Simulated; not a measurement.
RuRh: equation of state with PBEsol

RuRh:

```
Rh Ru
1.0
     2.70942    0.00000    0.00000
    -1.35471    2.34642    0.00000
     0.00000    0.00000    4.29837
Rh Ru
1 1
Direct
  0.66667 0.33333 0.00000
  0.00000 0.00000 0.50000
```

The cell comes from a database or a generator and needn't be the stable form of this composition.

```json
{"Program": "unnamed code", "Task": "equation of state", "Functional": "PBEsol", "Potentials or basis": "built-in PAW", "Cutoff": "420 eV", "Density cutoff": "1680 eV", "k mesh": "11 × 11 × 6", "Occupations": "fermi-dirac, width 0.05 eV", "Spin": "no spin polarisation"}
```

| Property | Result |
| --- | --- |
| Equilibrium volume | 13.41 Å³/atom |
| Bulk modulus at fixed shape and positions | 323 GPa |
| Pressure derivative of the bulk modulus | 5.0 |

Energy against volume, from the lowest point:
```
volume (Å³/atom)  energy (meV/atom)
          12.843              25.78
          13.117               6.51
          13.390               0.00
          13.663               4.80
          13.937              19.61
          14.210              43.26
          14.483              74.74
```


Caveat: the cell was scaled at fixed shape and fractional positions, which overstates the stiffness of a crystal with free parameters, most of all of layers and chains.

Timing: a run of the PBEsol equation of state behind this (2 atoms in its input) took 16 s (wall time) on one thread of Intel Xeon at 2.3 GHz. The host was shared, and the program was a development build.
